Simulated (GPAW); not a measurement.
Set up this calculation in GPAW 26.7.0, as a Python script.

```
Task                : single point
Functional          : PBE
Potentials or basis : GPAW PAW data sets (gpaw-data 1.2.1)
Cutoff              : 800 eV
Basis               : pw
k mesh              : 10 × 10 × 10
Occupations         : fermi-dirac, width 0.05 eV
Spin                : no spin polarisation
Maxiter             : 150
```

The structure of HfB lies in HfB.xyz:

```xyz
2
Lattice="0.0000000000 2.3100000000 2.3100000000 2.3100000000 0.0000000000 2.3100000000 2.3100000000 2.3100000000 0.0000000000" Properties=species:S:1:pos:R:3 pbc="T T T"
Hf     2.3100000000      2.3100000000      2.3100000000
B      0.0000000000      0.0000000000      0.0000000000
```

These files were run (other wordings do the same):

run.py

```python
from ase.io import read
from gpaw import PW
from gpaw.dft import DFT

atoms = read('HfB.xyz')

dft = DFT(atoms,
          mode=PW(800),
          xc='PBE',
          kpts={'size': (10, 10, 10), 'gamma': True},
          occupations={'name': 'fermi-dirac', 'width': 0.05},
          nbands=17,
          convergence={'density': 1e-05, 'energy': 1e-05},
          maxiter=150,
          txt='gpaw.txt')
print(f'Energy: {dft.calculate_energy():.6f} eV')
print('Forces (eV/A):')
print(dft.calculate_forces().round(4))
print('Stress (eV/A^3):', dft.calculate_stress().round(6))
dft.write_gpw_file('gs.gpw')
```

Potentials or basis: GPAW PAW data sets (gpaw-data 1.2.1), pw.

Run with:

```bash
$ OMP_NUM_THREADS=1 python run.py
```

Results of the run:

```json
{
 "Pressure": "31.9 GPa",
 "Band gap on the k mesh": "none (metal or under the smearing width)"
}
```

Caveat: the pressure on the cell as given is tens of GPa.

Wall time 19 s on 1 thread of Arm Neoverse V2, on a shared host, peak memory 0.17 GiB.
